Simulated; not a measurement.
**Pt²⁺ in [Xe] 4f14 5d8: an all-electron calculation**

Wanted: eigenvalues, radial structure and energy terms of the platinum ion Pt2+.

The numbers are computed with a radial shooting solver on a logarithmic mesh, Libxc functionals (scalar-relativistic Kohn-Sham, BLYP, spin-polarised, spherical densities, finite nucleus; open shells are filled with parallel spins first), except any that are marked as measured or tabulated.

## Step 1: The system

| Item | Value |
| --- | --- |
| element | platinum (Z = 78) |
| charge | +2 |
| electrons | 76 |
| configuration | [Xe] 4f14 5d8 |
| nuclear rms radius | 5.427 fm |

Outer shells as boxes (Hund's rule):

Pt²⁺
```
[Xe] core
4f [↑↓][↑↓][↑↓][↑↓][↑↓][↑↓][↑↓]
5d [↑↓][↑↓][↑↓][↑ ][↑ ]
```

In the logs a row gives level, spin channel, occupation and eigenvalue; Etot, Ekin, Encl (electron-nucleus), Eh (Hartree) and Exc are energies, all in hartree; err is the last residual, it the number of iterations.

## Step 2: The run

The run's settings:

```text
Z 78
configuration [Xe] 4f14 5d8 6s0 6p0 5f0 6d0
relativity scalar-relativistic
functional b88,lyp
spin polarised
nucleus finite rms 5.427 fm
c 137.035999084
```

Log:

```text
1s      1   1.0000       -2882.07614625
2s      1   1.0000        -506.98369692
2p      1   3.0000        -439.63774329
3s      1   1.0000        -119.66943233
3p      1   3.0000        -100.04801816
3d      1   5.0000         -78.72724880
4s      1   1.0000         -26.30986561
4p      1   3.0000         -19.87226236
4d      1   5.0000         -12.04385764
4f      1   7.0000          -3.34640758
5s      1   1.0000          -4.52335135
5p      1   3.0000          -2.83946832
5d      1   5.0000          -0.96826462
6s      1   0.0000          -0.82976522
6p      1   0.0000          -0.54115690
5f      1   0.0000          -0.16112668
6d      1   0.0000          -0.26275670
1s      2   1.0000       -2882.07620707
2s      2   1.0000        -506.97862604
2p      2   3.0000        -439.63361753
3s      2   1.0000        -119.66755374
3p      2   3.0000        -100.04591468
3d      2   5.0000         -78.72360761
4s      2   1.0000         -26.30482009
4p      2   3.0000         -19.86754911
4d      2   5.0000         -12.03841788
4f      2   7.0000          -3.33835464
5s      2   1.0000          -4.48840624
5p      2   3.0000          -2.79641335
5d      2   3.0000          -0.92197459
6s      2   0.0000          -0.80373245
6p      2   0.0000          -0.52660641
5f      2   0.0000          -0.15895880
6d      2   0.0000          -0.25868373
Etot -18409.63116520062
Ekin 20521.999148478895
Encl -45679.765360981655
Eh 7102.639567906391
Exc -354.5045206042498
err 7.690821299485264e-09
it 16
```

## Step 3: Radial structure

Radial moments (bohr):

| level | occupation | energy (eV) | <r> | outermost maximum (interpolated) | 90 % within | nodes |
| --- | --- | --- | --- | --- | --- | --- |
| 1s down | 1 | -78425 | 0.01715 | 0.0106 | 0.0313 | 0 |
| 1s up | 1 | -78425 | 0.01715 | 0.0106 | 0.0313 | 0 |
| 2s up | 1 | -13795.7 | 0.07236 | 0.0612 | 0.112 | 1 |
| 2s down | 1 | -13795.6 | 0.07236 | 0.0612 | 0.112 | 1 |
| 2p up | 3 | -11963.2 | 0.06522 | 0.0506 | 0.106 | 0 |
| 2p down | 3 | -11963.0 | 0.06522 | 0.0506 | 0.106 | 0 |
| 3s up | 1 | -3256.4 | 0.1871 | 0.173 | 0.274 | 2 |
| 3s down | 1 | -3256.3 | 0.1871 | 0.173 | 0.274 | 2 |
| 3p up | 3 | -2722.4 | 0.1882 | 0.172 | 0.281 | 1 |
| 3p down | 3 | -2722.4 | 0.1882 | 0.172 | 0.281 | 1 |
| 3d up | 5 | -2142.3 | 0.1704 | 0.140 | 0.264 | 0 |
| 3d down | 5 | -2142.2 | 0.1704 | 0.140 | 0.264 | 0 |
| 4s up | 1 | -715.93 | 0.4151 | 0.390 | 0.595 | 3 |
| 4s down | 1 | -715.79 | 0.4151 | 0.390 | 0.595 | 3 |
| 4p up | 3 | -540.75 | 0.4419 | 0.410 | 0.641 | 2 |
| 4p down | 3 | -540.62 | 0.4419 | 0.410 | 0.641 | 2 |
| 4d up | 5 | -327.73 | 0.4683 | 0.418 | 0.699 | 1 |
| 4d down | 5 | -327.58 | 0.4682 | 0.418 | 0.699 | 1 |
| 5s up | 1 | -123.09 | 0.9520 | 0.869 | 1.36 | 4 |
| 5s down | 1 | -122.14 | 0.9499 | 0.868 | 1.36 | 4 |
| 4f up | 7 | -91.060 | 0.5165 | 0.385 | 0.834 | 0 |
| 4f down | 7 | -90.841 | 0.5156 | 0.385 | 0.832 | 0 |
| 5p up | 3 | -77.266 | 1.100 | 0.978 | 1.60 | 3 |
| 5p down | 3 | -76.094 | 1.098 | 0.975 | 1.60 | 3 |
| 5d up | 5 | -26.348 | 1.557 | 1.25 | 2.39 | 2 |
| 5d down | 3 | -25.088 | 1.570 | 1.24 | 2.43 | 2 |
| 6s up | 0 | -22.579 | 2.486 | 2.19 | 3.59 | 5 |
| 6s down | 0 | -21.871 | 2.523 | 2.21 | 3.65 | 5 |
| 6p up | 0 | -14.726 | 3.149 | 2.76 | 4.57 | 4 |
| 6p down | 0 | -14.330 | 3.207 | 2.81 | 4.65 | 4 |

Radial density 4πr²ρ:

| r (bohr) | 4πr²ρ (e/bohr) |
| --- | --- |
| 0.000645 | 5.020 |
| 0.00101 | 9.923 |
| 0.00158 | 18.96 |
| 0.00247 | 34.42 |
| 0.00390 | 58.15 |
| 0.00611 | 85.96 |
| 0.00956 | 105.9 |
| 0.0150 | 104.0 |
| 0.0234 | 95.90 |
| 0.0367 | 123.2 |
| 0.0574 | 144.4 |
| 0.0905 | 113.5 |
| 0.142 | 134.6 |
| 0.222 | 87.51 |
| 0.347 | 84.21 |
| 0.543 | 55.89 |
| 0.850 | 22.47 |
| 1.33 | 12.17 |
| 2.10 | 2.926 |
| 3.29 | 0.2902 |

Radial Coulomb (F) and exchange (G) integrals, eV:

| integral | shells | value |
| --- | --- | --- |
| F0 | 5d, 5d | 15.834 |
| F2 | 5d, 5d | 8.175 |
| F4 | 5d, 5d | 5.394 |
| F0 | 5d, 5p | 18.208 |
| F2 | 5d, 5p | 8.902 |
| G1 | 5d, 5p | 10.629 |
| G3 | 5d, 5p | 6.565 |
| F0 | 5d, 4f | 20.602 |
| F2 | 5d, 4f | 4.694 |
| F4 | 5d, 4f | 2.169 |

X-ray form factor f at sin θ/λ (1/Å): 0.05: 75.23, 0.15: 69.92, 0.25: 62.40, 0.4: 51.92, 0.6: 41.54, 1: 27.90, 1.5: 18.59.

## Step 4: Summary of results

```
                        quantity                     value
                    total energy       -18409.6312 hartree
exchange-correlation share of it                    1.93 %
                            −T/E                    1.1147
          highest occupied level       5d down, -25.088 eV
    most extended occupied level  5d down, <r> = 1.57 bohr
 radius at density 0.001 e/bohr³                 3.58 bohr
    maxima of the radial density                         4
         ionisation energy, NIST            29 (theory) eV
```

What this shows: 5 principal shells are occupied and 4 maxima appear in the radial density; where shells overlap, one shows as a shoulder or not at all. −T/E is 1.115: with relativity the kinetic term as defined here no longer equals −E. The top level binds by 25.088 eV, 87 % of the NIST ionisation energy of 29 eV; the potential of a semilocal functional falls off too fast, so its top eigenvalue is too shallow. Open shells are spherical and high-spin; term and fine-structure splittings are not resolved. Spin-orbit splitting is averaged out at the scalar-relativistic level.

Cost: the run behind this took 0.53 s (wall time) on one thread (processor not recorded).
